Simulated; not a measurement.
# TaVSe3: from a guess to a relaxed structure, part 2 of 2

The task: take a trial cell of TaVSe3 to zero force and stress.

DFT PBE, scalar-relativistic, plane waves, PAW. Earlier steps stand in the parts before.

**4. Changed: xc lda, mixing.algorithm anderson, mixing.beta 0.9, mixing.ndim 2**

Input file input.yaml:

```yaml
crystal:
  lattice:
    - [4.7829892323, 0.0, 0.0]
    - [0.0, 4.7829892323, 0.0]
    - [0.0, 0.0, 4.7829892323]
  atoms:
    - { symbol: Ta, position: [0.0, 0.0, 0.0], spin: 2.42 }
    - { symbol: V, position: [0.5, 0.5, 0.5], spin: 1.66 }
    - { symbol: Se, position: [0.5, 0.0, 0.5], spin: -0.19 }
    - { symbol: Se, position: [0.0, 0.5, 0.5], spin: -0.19 }
    - { symbol: Se, position: [0.5, 0.5, 0.0], spin: -0.19 }
basis:
  ecutwfc: 420
kpoints:
  mp_grid: { grid: [8, 8, 8] }
hamiltonian:
  xc: lda
scf:
  occupations: { method: gaussian, width: 0.1 }
  mixing: { algorithm: anderson, beta: 0.9, ndim: 2 }
output:
  forces: true
  eigenvalues: true
  stress: true
magnetization:
  spin_polarized: true
```

Launch:

```console
$ dft run input.yaml --threads 1 --pin off --max-ram 2048MiB --backend cpu --events-out ev --progress --plain --runs-dir out
```

Output:

```text
Warning: RAYON_NUM_THREADS=1 ignored (pool sized by the plan → 1); use --threads N
Engine: dft, aarch64-unknown-linux-gnu
Pseudopotentials: kind: paw
Pseudopotential: Ta, paw, valence charge 13, recommended cutoff 420 eV (normal), Ta.paw
Pseudopotential: V, paw, valence charge 13, recommended cutoff 420 eV (normal), V.paw
Pseudopotential: Se, paw, valence charge 16, recommended cutoff 420 eV (normal), Se.paw
Functional definition: SPW92
  exchange = slater_x
  correlation = pw_c
Crystal: 5 atoms, lattice volume = 109.420 Å³
Basis set: ecut = 420 eV, 2103 PW (Γ)
Bands: 48, of which v1, the nominal top of the filled ones, is band 37 counted from 1 (36 counted from 0)
Symmetry: 48 space group operations
Space group: Pm-3m (ITA 221), of the structure as read, at distance tolerance 4.8e-5 Å
Magnetic group: BNS 221.92 (UNI 1594), of the structure as read, at distance tolerance 4.8e-5 Å
k-points: 35 of 512
Non-local potential: Ta, projectors of the file, l = 0: 3, l = 1: 2, l = 2: 2, l = 3: 1
Non-local potential: V, projectors of the file, l = 0: 3, l = 1: 2, l = 2: 3, l = 3: 1
Non-local potential: Se, projectors of the file, l = 0: 2, l = 1: 2, l = 2: 3, l = 3: 1
PAW form: soft (Blöchl's): semilocal exchange-correlation on the pseudo side does not see the compensation charge
PAW frozen core: Ta, regenerated for the run's functional, and the local potential with it (the file was generated under x = pbe(κ = 0.804, μ = 0.2195149727645171), c = pbe(β = 0.06672455060314922))
PAW frozen core: V, regenerated for the run's functional, and the local potential with it (the file was generated under x = pbe(κ = 0.804, μ = 0.2195149727645171), c = pbe(β = 0.06672455060314922))
PAW frozen core: Se, regenerated for the run's functional, and the local potential with it (the file was generated under x = pbe(κ = 0.804, μ = 0.2195149727645171), c = pbe(β = 0.06672455060314922))
PAW one-centre angular grid: Ta, 590 points (default); XC on 64 Gauss nodes
PAW one-centre angular grid: V, 590 points (default); XC on 64 Gauss nodes
PAW one-centre angular grid: Se, 590 points (default); XC on 64 Gauss nodes
Initial density: superposition of atomic densities (chi_scale 0.1, normalization cell, long waves kept (reshape's long-wave potential 0.00 eV rms))
Starting moments: Σ|m| = 4.65 μB on 5 of 5 sites
Initial wavefunctions: pseudopotential atomic-orbital guess
Functional: x = slater, c = lda
SCF iter   1: F=—  HF=-28687.999149 eV  |F-HF|=—  |Δ(HF+E_count)|=         —  Δρ=2.93e-2 (↑2.62e-2 ↓2.93e-2)  dr2=3.21e0  dr2_m=3.35e-1  M=2.695 μB ∫|m|=3.302 μB  β_m=1.00  ethr=3.10e-3  ⟨swp⟩=5.8  Hψ=13664  notcnv=0
Mixer restart at iter 1: flushing history
preconditioner: auto → Kerker (q_TF=auto, 2.556 Å⁻¹)  [metal: Δε(μ)=0.008 eV  Ē_g=7.428 eV  σ=0.100 eV  W_gap=0.04  n_scr=26 (ndim 2)  ℏωp=18.8 eV  f_vac=0.000  D(μ)=6.80/eV (n_scr^D=80)]
spin=Collinear: Kerker preconditioning applied to the charge; magnetization (m = ρ↑ − ρ↓) channel mixes plain (no charge-response kernel on spin).
SCF iter   2: F=—  HF=-28689.252884 eV  |F-HF|=—  |Δ(HF+E_count)|=    1.25e0  Δρ=2.92e-2 (↑2.92e-2 ↓1.09e-2)  dr2=8.98e-1  dr2_m=3.65e-1  M=3.638 μB ∫|m|=4.463 μB  β_m=1.00  ethr=3.10e-3  ⟨swp⟩=3.0  Hψ=5796  notcnv=0  defer=195  κ⁻¹=1.0e0(r=1)
SCF iter   3: F=—  HF=-28689.699175 eV  |F-HF|=—  |Δ(HF+E_count)|=   4.46e-1  Δρ=9.93e-3 (↑9.93e-3 ↓4.57e-3)  dr2=5.05e-1  dr2_m=1.68e-2  M=3.688 μB ∫|m|=4.563 μB  β_m=1.00  ethr=1.21e-3  ⟨swp⟩=3.3  Hψ=6311  notcnv=0  defer=195  κ⁻¹=1.0e0(r=1)
SCF iter   4: F=—  HF=-28689.850339 eV  |F-HF|=—  |Δ(HF+E_count)|=   1.51e-1  Δρ=5.82e-3 (↑5.82e-3 ↓3.29e-3)  dr2=3.73e-1  dr2_m=2.62e-3  M=3.713 μB ∫|m|=4.539 μB  β_m=1.00  ethr=6.83e-4  ⟨swp⟩=3.0  Hψ=6255  notcnv=0  defer=205  κ⁻¹=1.0e0(r=1)
SCF iter   5: F=—  HF=-28689.816006 eV  |F-HF|=—  |Δ(HF+E_count)|=   3.43e-2  Δρ=3.85e-3 (↑3.85e-3 ↓3.16e-3)  dr2=1.71e-1  dr2_m=2.46e-3  M=3.655 μB ∫|m|=4.432 μB  β_m=1.00  ethr=5.04e-4  ⟨swp⟩=2.3  Hψ=6393  notcnv=0  defer=202  κ⁻¹=1.0e0(r=1)
SCF iter   6: F=—  HF=-28689.808487 eV  |F-HF|=—  |Δ(HF+E_count)|=   7.52e-3  Δρ=2.17e-3 (↑1.90e-3 ↓2.17e-3)  dr2=3.95e-2  dr2_m=7.97e-4  M=3.630 μB ∫|m|=4.357 μB  β_m=1.00  ethr=2.30e-4  ⟨swp⟩=2.1  Hψ=6685  notcnv=0  defer=208  κ⁻¹=1.0e0(r=1)
SCF iter   7: F=—  HF=-28689.799452 eV  |F-HF|=—  |Δ(HF+E_count)|=   9.03e-3  Δρ=3.31e-3 (↑3.31e-3 ↓1.23e-3)  dr2=2.20e-2  dr2_m=2.94e-3  M=3.600 μB ∫|m|=4.341 μB  β_m=1.00  ethr=5.33e-5  ⟨swp⟩=2.4  Hψ=6900  notcnv=0  defer=196  κ⁻¹=1.0e0(r=1)
SCF iter   8: F=—  HF=-28689.771418 eV  |F-HF|=—  |Δ(HF+E_count)|=   2.80e-2  Δρ=1.53e-3 (↑1.53e-3 ↓4.51e-4)  dr2=7.83e-3  dr2_m=4.87e-4  M=3.627 μB ∫|m|=4.384 μB  β_m=1.00  ethr=2.98e-5  ⟨swp⟩=2.0  Hψ=6452  notcnv=0  defer=195  κ⁻¹=1.0e0(r=1)
SCF iter   9: F=—  HF=-28689.785303 eV  |F-HF|=—  |Δ(HF+E_count)|=   1.39e-2  Δρ=1.29e-3 (↑1.29e-3 ↓5.13e-4)  dr2=1.20e-2  dr2_m=2.06e-4  M=3.640 μB ∫|m|=4.421 μB  β_m=1.00  ethr=1.06e-5  ⟨swp⟩=2.0  Hψ=6235  notcnv=0  defer=196  κ⁻¹=1.0e0(r=1)
SCF iter  10: F=—  HF=-28689.780902 eV  |F-HF|=—  |Δ(HF+E_count)|=   4.40e-3  Δρ=1.28e-3 (↑1.28e-3 ↓4.60e-4)  dr2=1.11e-2  dr2_m=2.18e-4  M=3.638 μB ∫|m|=4.414 μB  β_m=1.00  ethr=1.06e-5  ⟨swp⟩=2.0  Hψ=4607  notcnv=0  defer=196  κ⁻¹=1.0e0(r=1)
SCF iter  11: F=—  HF=-28689.783563 eV  |F-HF|=—  |Δ(HF+E_count)|=   2.66e-3  Δρ=9.97e-4 (↑9.97e-4 ↓4.93e-4)  dr2=9.79e-3  dr2_m=7.93e-5  M=3.647 μB ∫|m|=4.435 μB  β_m=1.00  ethr=1.06e-5  ⟨swp⟩=1.8  Hψ=3637  notcnv=0  defer=196  κ⁻¹=1.0e0(r=1)
SCF iter  12: F=—  HF=-28689.770955 eV  |F-HF|=—  |Δ(HF+E_count)|=   1.26e-2  Δρ=1.44e-3 (↑1.44e-3 ↓4.49e-4)  dr2=2.02e-3  dr2_m=6.56e-4  M=3.676 μB ∫|m|=4.496 μB  β_m=1.00  ethr=1.06e-5  ⟨swp⟩=2.1  Hψ=6254  notcnv=0  defer=197  κ⁻¹=1.0e0(r=1)
SCF iter  13: F=—  HF=-28689.779488 eV  |F-HF|=—  |Δ(HF+E_count)|=   8.53e-3  Δρ=5.50e-4 (↑5.50e-4 ↓1.51e-4)  dr2=7.27e-4  dr2_m=8.06e-5  M=3.663 μB ∫|m|=4.464 μB  β_m=1.00  ethr=2.73e-6  ⟨swp⟩=2.0  Hψ=6608  notcnv=0  defer=196  κ⁻¹=1.0e0(r=1)
SCF iter  14: F=—  HF=-28689.781576 eV  |F-HF|=—  |Δ(HF+E_count)|=   2.09e-3  Δρ=5.51e-4 (↑5.51e-4 ↓1.17e-4)  dr2=1.43e-3  dr2_m=5.14e-5  M=3.657 μB ∫|m|=4.449 μB  β_m=1.00  ethr=9.83e-7  ⟨swp⟩=2.0  Hψ=5876  notcnv=0  defer=195  κ⁻¹=1.0e0(r=1)
SCF iter  15: F=—  HF=-28689.779903 eV  |F-HF|=—  |Δ(HF+E_count)|=   1.67e-3  Δρ=9.45e-4 (↑9.45e-4 ↓1.24e-4)  dr2=2.44e-3  dr2_m=2.01e-4  M=3.663 μB ∫|m|=4.463 μB  β_m=1.00  ethr=9.83e-7  ⟨swp⟩=2.0  Hψ=4822  notcnv=0  defer=196  κ⁻¹=1.0e0(r=1)
SCF iter  16: F=—  HF=-28689.781419 eV  |F-HF|=—  |Δ(HF+E_count)|=   1.52e-3  Δρ=1.59e-4 (↑1.59e-4 ↓1.01e-4)  dr2=3.42e-5  dr2_m=9.67e-6  M=3.647 μB ∫|m|=4.428 μB  β_m=1.00  ethr=9.83e-7  ⟨swp⟩=2.7  Hψ=6242  notcnv=0  defer=195  κ⁻¹=1.0e0(r=1)
SCF iter  17: F=—  HF=-28689.781703 eV  |F-HF|=—  |Δ(HF+E_count)|=   2.83e-4  Δρ=1.91e-4 (↑1.91e-4 ↓4.05e-5)  dr2=5.98e-5  dr2_m=9.92e-6  M=3.649 μB ∫|m|=4.433 μB  β_m=1.00  ethr=4.62e-8  ⟨swp⟩=2.1  Hψ=6025  notcnv=0  defer=192  κ⁻¹=1.0e0(r=1)
SCF iter  18: F=—  HF=-28689.781709 eV  |F-HF|=—  |Δ(HF+E_count)|=   6.46e-6  Δρ=1.92e-4 (↑1.92e-4 ↓2.81e-5)  dr2=1.09e-4  dr2_m=8.55e-6  M=3.649 μB ∫|m|=4.434 μB  β_m=1.00  ethr=4.62e-8  ⟨swp⟩=2.0  Hψ=5519  notcnv=0  defer=192  κ⁻¹=1.0e0(r=1)
SCF iter  19: F=—  HF=-28689.781810 eV  |F-HF|=—  |Δ(HF+E_count)|=   1.01e-4  Δρ=1.28e-4 (↑1.28e-4 ↓4.82e-5)  dr2=9.12e-5  dr2_m=2.37e-6  M=3.650 μB ∫|m|=4.436 μB  β_m=1.00  ethr=4.62e-8  ⟨swp⟩=2.0  Hψ=5925  notcnv=0  defer=192  κ⁻¹=1.0e0(r=1)
SCF iter  20: F=—  HF=-28689.781842 eV  |F-HF|=—  |Δ(HF+E_count)|=   3.20e-5  Δρ=1.05e-4 (↑1.05e-4 ↓3.96e-5)  dr2=6.61e-5  dr2_m=1.38e-6  M=3.651 μB ∫|m|=4.439 μB  β_m=1.00  ethr=4.62e-8  ⟨swp⟩=2.0  Hψ=5862  notcnv=0  defer=192  κ⁻¹=1.0e0(r=1)
SCF iter  21: F=—  HF=-28689.781837 eV  |F-HF|=—  |Δ(HF+E_count)|=   4.99e-6  Δρ=6.50e-5 (↑6.50e-5 ↓4.49e-5)  dr2=5.06e-5  dr2_m=1.86e-7  M=3.652 μB ∫|m|=4.440 μB  β_m=1.00  ethr=4.62e-8  ⟨swp⟩=2.0  Hψ=5862  notcnv=0  defer=192  κ⁻¹=1.0e0(r=1)
SCF iter  22: F=—  HF=-28689.781823 eV  |F-HF|=—  |Δ(HF+E_count)|=   1.35e-5  Δρ=3.21e-5 (↑2.45e-5 ↓3.21e-5)  dr2=1.01e-5  dr2_m=6.12e-8  M=3.652 μB ∫|m|=4.441 μB  β_m=1.00  ethr=4.62e-8  ⟨swp⟩=2.0  Hψ=5839  notcnv=0  defer=192  κ⁻¹=1.0e0(r=1)
SCF iter  23: F=—  HF=-28689.781824 eV  |F-HF|=—  |Δ(HF+E_count)|=   4.53e-7  Δρ=3.78e-5 (↑3.78e-5 ↓2.29e-5)  dr2=3.05e-6  dr2_m=3.43e-7  M=3.652 μB ∫|m|=4.441 μB  β_m=1.00  ethr=1.36e-8  ⟨swp⟩=2.0  Hψ=5862  notcnv=0  defer=192  κ⁻¹=1.0e0(r=1)
SCF iter  24: F=—  HF=-28689.781818 eV  |F-HF|=—  |Δ(HF+E_count)|=   5.55e-6  Δρ=2.29e-5 (↑2.29e-5 ↓1.15e-5)  dr2=1.67e-6  dr2_m=1.35e-7  M=3.652 μB ∫|m|=4.440 μB  β_m=1.00  ethr=4.12e-9  ⟨swp⟩=2.9  Hψ=6249  notcnv=0  defer=192  κ⁻¹=1.0e0(r=1)
SCF iter  25: F=—  HF=-28689.781818 eV  |F-HF|=—  |Δ(HF+E_count)|=   7.24e-8  Δρ=2.12e-5 (↑2.12e-5 ↓4.70e-6)  dr2=1.92e-6  dr2_m=9.04e-8  M=3.652 μB ∫|m|=4.440 μB  β_m=1.00  ethr=2.25e-9  ⟨swp⟩=2.0  Hψ=5812  notcnv=0  defer=192  κ⁻¹=1.0e0(r=1)
SCF iter  26: F=—  HF=-28689.781819 eV  |F-HF|=—  |Δ(HF+E_count)|=   1.38e-6  Δρ=1.90e-5 (↑1.90e-5 ↓5.96e-6)  dr2=1.54e-6  dr2_m=5.96e-8  M=3.652 μB ∫|m|=4.440 μB  β_m=1.00  ethr=2.25e-9  ⟨swp⟩=2.0  Hψ=5825  notcnv=0  defer=192  κ⁻¹=1.0e0(r=1)
SCF iter  27: F=—  HF=-28689.781820 eV  |F-HF|=—  |Δ(HF+E_count)|=   5.09e-7  Δρ=1.36e-5 (↑1.36e-5 ↓7.87e-6)  dr2=1.88e-6  dr2_m=1.04e-8  M=3.652 μB ∫|m|=4.439 μB  β_m=1.00  ethr=2.08e-9  ⟨swp⟩=2.0  Hψ=5854  notcnv=0  defer=192  κ⁻¹=1.0e0(r=1)
SCF iter  28: F=—  HF=-28689.781820 eV  |F-HF|=—  |Δ(HF+E_count)|=   4.39e-7  Δρ=1.16e-5 (↑1.16e-5 ↓6.32e-6)  dr2=1.41e-6  dr2_m=8.17e-9  M=3.652 μB ∫|m|=4.439 μB  β_m=1.00  ethr=2.08e-9  ⟨swp⟩=2.0  Hψ=5521  notcnv=0  defer=192  κ⁻¹=1.0e0(r=1)
SCF iter  29: F=—  HF=-28689.781820 eV  |F-HF|=—  |Δ(HF+E_count)|=   2.93e-7  Δρ=7.11e-6 (↑7.11e-6 ↓6.53e-6)  dr2=4.98e-7  dr2_m=3.35e-9  M=3.651 μB ∫|m|=4.439 μB  β_m=1.00  ethr=1.91e-9  ⟨swp⟩=2.0  Hψ=5799  notcnv=0  defer=192  κ⁻¹=1.0e0(r=1)
SCF iter  30: F=—  HF=-28689.781820 eV  |F-HF|=—  |Δ(HF+E_count)|=   7.09e-8  Δρ=7.64e-6 (↑7.64e-6 ↓5.70e-6)  dr2=3.45e-7  dr2_m=7.10e-9  M=3.651 μB ∫|m|=4.439 μB  β_m=1.00  ethr=6.73e-10  ⟨swp⟩=2.7  Hψ=6065  notcnv=0  defer=192  κ⁻¹=1.0e0(r=1)
SCF iter  31: F=—  HF=-28689.781819 eV  |F-HF|=—  |Δ(HF+E_count)|=   6.22e-7  Δρ=3.33e-6 (↑3.33e-6 ↓7.03e-7)  dr2=2.15e-8  dr2_m=3.10e-9  M=3.652 μB ∫|m|=4.439 μB  β_m=1.00  ethr=4.67e-10  ⟨swp⟩=2.0  Hψ=5841  notcnv=0  defer=192  κ⁻¹=1.0e0(r=1)
SCF iter  32: F=—  HF=-28689.781819 eV  |F-HF|=—  |Δ(HF+E_count)|=   6.11e-8  Δρ=2.66e-6 (↑2.66e-6 ↓1.14e-6)  dr2=4.61e-8  dr2_m=9.62e-10  M=3.652 μB ∫|m|=4.439 μB  β_m=1.00  ethr=2.90e-11  ⟨swp⟩=2.0  Hψ=5860  notcnv=0  defer=192  κ⁻¹=1.0e0(r=1)
SCF iter  33: F=—  HF=-28689.781819 eV  |F-HF|=—  |Δ(HF+E_count)|=   1.75e-8  Δρ=3.07e-6 (↑3.07e-6 ↓9.62e-7)  dr2=5.25e-8  dr2_m=1.52e-9  M=3.652 μB ∫|m|=4.439 μB  β_m=1.00  ethr=2.90e-11  ⟨swp⟩=2.3  Hψ=5360  notcnv=0  defer=192  κ⁻¹=1.0e0(r=1)
SCF iter  34: F=—  HF=-28689.781819 eV  |F-HF|=—  |Δ(HF+E_count)|=   4.98e-8  Δρ=2.77e-6 (↑2.77e-6 ↓2.06e-6)  dr2=4.37e-8  dr2_m=5.79e-10  M=3.652 μB ∫|m|=4.439 μB  β_m=1.00  ethr=2.90e-11  ⟨swp⟩=7.5  Hψ=14489  notcnv=0  κ⁻¹=1.0e0(r=1)
SCF iter  35: F=-28689.781819 eV  HF=-28689.781819 eV  |F-HF|=3.85e-8  |Δ(HF+E_count)|=   3.22e-8  Δρ=1.53e-6 (↑1.53e-6 ↓1.01e-6)  dr2=1.91e-8  dr2_m=1.26e-10  M=3.652 μB ∫|m|=4.439 μB  ethr=2.90e-11  ⟨swp⟩=4.0  Hψ=9866  notcnv=0
SCF 1 converged in 35 iterations: F = -28689.781819 eV  dr2 = 1.91e-8
this state was not tested for a lower state beside it, because the mixer in use, unlike msr1, does not test its closes by its own steps (another_mixer; see scf.mixing.algorithm and scf.lower_state_search)
SCF converged after 35 iterations
Magnetization: 3.6516 μB (38.8258 up, 35.1742 down)
Absolute magnetization: 4.4143 μB (∫|ρ↑−ρ↓|, with the PAW one-centre terms)
Spin contamination: 0.1404 ħ² per cell (⟨S²⟩ above its minimum at these occupations)
Per-site moments (μB) at R_I (Å): [(1.9529093783452363, 1.3951096997068975), (1.3141615985355806, 0.9864915291618752), (-0.09773920182182258, 0.9864915291618752), (-0.09773920182182212, 0.9864915291618752), (-0.0977392018218226, 0.9864915291618752)]
Free energy (F): -28689.781819 eV
Harris-Foulkes:  -28689.781819 eV  (|F-HF|=3.85e-8)
Internal energy: -28689.761598 eV  (E = F + TS)
E sigma→0 (E₀):  -28689.771709 eV
Entropy (-TS):   -0.020221 eV (-4.044 meV/atom)
Fermi energy:    10.968373 eV
--- Per-component energies (eV) ---
  E_band       = -1485.492725
  E_kinetic    = 1055.312526
  E_local      = -9317.641202  (includes V_loc(G=0)·N_el)
  E_nonlocal   = -1786.831452
  E_hartree    = 4449.851204
  E_xc         = -652.845862
  E_vxc        = -659.304425  (∫ρ·V_xc dr)
  E_paw        = -14691.723174  (= ΣΔE_a)
  E_vpaw       = 323.264043  (= ΣTr[D̂ρ^β])
  E_aug_tail   = -0.001313  (compensation charges beyond the density's cutoff)
  E_ewald      = -7753.139467
  E_core_change = 7.257139  (= ΣΔE_core)
  E_smearing   = -0.020221  (= −TS)
  E_closure    = 0.000000  (closes the sum)
  Σ components = -28689.781819   (vs F -28689.781819, Δ=0.00e0)
--- Forces (eV/Å), atoms counted from 1 ---
  atom   1  Ta    -0.00000000    -0.00000000    -0.00000000
  atom   2  V      0.00000000    -0.00000000     0.00000000
  atom   3  Se     0.00000000    -0.00000000    -0.00000000
  atom   4  Se     0.00000000    -0.00000000    -0.00000000
  atom   5  Se     0.00000000     0.00000000    -0.00000000
  max |Σ_I F_I| component: 1.72e-28 eV/Å
--- Stress (GPa, compression-positive) ---
       -6.744339       0.000000       0.000000
        0.000000      -6.744339       0.000000
       -0.000000       0.000000      -6.744339
  P = ⅓ Tr σ = -6.7443 GPa (-67.443 kbar)
--- Band table (eV; the first three rows and the last of 70) ---
  k-point 0 ↑: bands = ["-58.5999", "-53.5510", "-37.1918", "-37.1918", "-37.1911", "-37.1911", "-37.1911", "-37.1896", "-37.1633", "-37.1633", "-37.1630", "-37.1604", "-37.1604", "-37.1604", "-37.1558", "-37.1558", "-37.1558", "-27.7755", "-27.7755", "-27.7755", "-25.0720", "-25.0720", "-25.0720", "-3.7715", "-1.7796", "-1.7796", "5.9571", "5.9571", "5.9571", "9.3333", "9.3333", "9.3333", "9.3854", "9.4303", "9.4303", "9.4303", "9.9811", "9.9811", "10.3395", "10.3395", "10.3395", "10.8196", "10.8196", "10.8196", "11.4128", "11.4128", "16.1162", "18.2638"]
  k-point 1 ↑: bands = ["-58.5999", "-53.5510", "-37.1918", "-37.1917", "-37.1911", "-37.1911", "-37.1911", "-37.1897", "-37.1637", "-37.1633", "-37.1630", "-37.1604", "-37.1603", "-37.1603", "-37.1560", "-37.1560", "-37.1558", "-27.7755", "-27.7755", "-27.7749", "-25.0722", "-25.0719", "-25.0719", "-3.7055", "-1.8279", "-1.7714", "5.8461", "5.9939", "5.9939", "8.6455", "8.6455", "8.8047", "9.0682", "9.4640", "9.9037", "9.9037", "10.0726", "10.2933", "10.4161", "10.4161", "10.5331", "10.7802", "11.0683", "11.0683", "11.4492", "11.9136", "16.5013", "17.5575"]
  k-point 2 ↑: bands = ["-58.5999", "-53.5510", "-37.1918", "-37.1915", "-37.1911", "-37.1911", "-37.1911", "-37.1899", "-37.1649", "-37.1633", "-37.1631", "-37.1604", "-37.1598", "-37.1598", "-37.1565", "-37.1565", "-37.1558", "-27.7753", "-27.7753", "-27.7736", "-25.0729", "-25.0719", "-25.0719", "-3.5230", "-1.9715", "-1.7516", "5.7046", "6.1005", "6.1005", "7.9991", "7.9991", "8.0470", "8.1936", "9.5554", "9.7621", "9.7621", "10.3403", "10.6749", "11.0180", "11.0180", "11.0705", "11.0807", "11.5386", "11.5386", "11.6644", "12.3872", "16.2938", "17.5420"]
  k-point 34 ↓: bands = ["-57.8753", "-52.1758", "-37.2205", "-37.2205", "-37.2205", "-37.2200", "-37.2190", "-37.2190", "-37.1841", "-37.1841", "-37.1841", "-37.1786", "-37.1786", "-37.1786", "-37.1782", "-37.1782", "-37.1782", "-26.4335", "-26.4335", "-26.4335", "-24.1049", "-24.1049", "-24.1049", "-2.1719", "-2.1719", "-2.1719", "4.2535", "5.6408", "5.6408", "5.6408", "7.1307", "7.1307", "10.0678", "11.0608", "11.0608", "11.0608", "11.9184", "11.9184", "11.9184", "12.2317", "12.2317", "12.5580", "12.5580", "12.5580", "16.5600", "16.5600", "17.8149", "17.8149"]
```

It took 78 s on 1 thread of Arm Neoverse V1, shared host; peak memory 0.56 GiB.

```tsv
run	ending	energy change	pressure (GPa)	gap (eV)	abs. moment (μB)	force (eV/Å)	cycles	time
step 3	converged	-	0.0	0.00	5.19	0.00	-	2.5 min
variant	converged	not comparable	-6.7	0.00	4.41	0.00	35	78 s
```

A change of functional puts the total energy on another scale; the pressure goes from 0.0 to -6.7 GPa and the absolute moment goes from 5.19 to 4.41 μB. At this fixed cell a lower pressure means that this functional prefers a smaller volume than the reference.

**5. What came out**

This closing draws on all 2 parts. Changes of volume or cell count from the first structure of part 1.

```
                              quantity                                                                      value
symmetry at the end (tolerance 0.05 Å)                                                space group Pm-3m (No. 221)
                     conventional cell  a = 4.783 Å, b = 4.783 Å, c = 4.783 Å, α = 90.00°, β = 90.00°, γ = 90.00°
                                volume                                                              21.88 Å³/atom
              energy over the elements                                                              +0.51 eV/atom
                       gap on the mesh                                                               none (metal)
                          total moment                                                               3.92 μB/cell
```

In words: The space group Pm-3m (No. 221) is kept, and the volume per atom shrinks by 2.9 % from the first guess. With a positive formation energy it can't be a ground state. No finished test with a distortion of lower symmetry is shown, so the end may be a saddle point. Spin-orbit coupling is left out for Ta. Other magnetic orders were not searched.
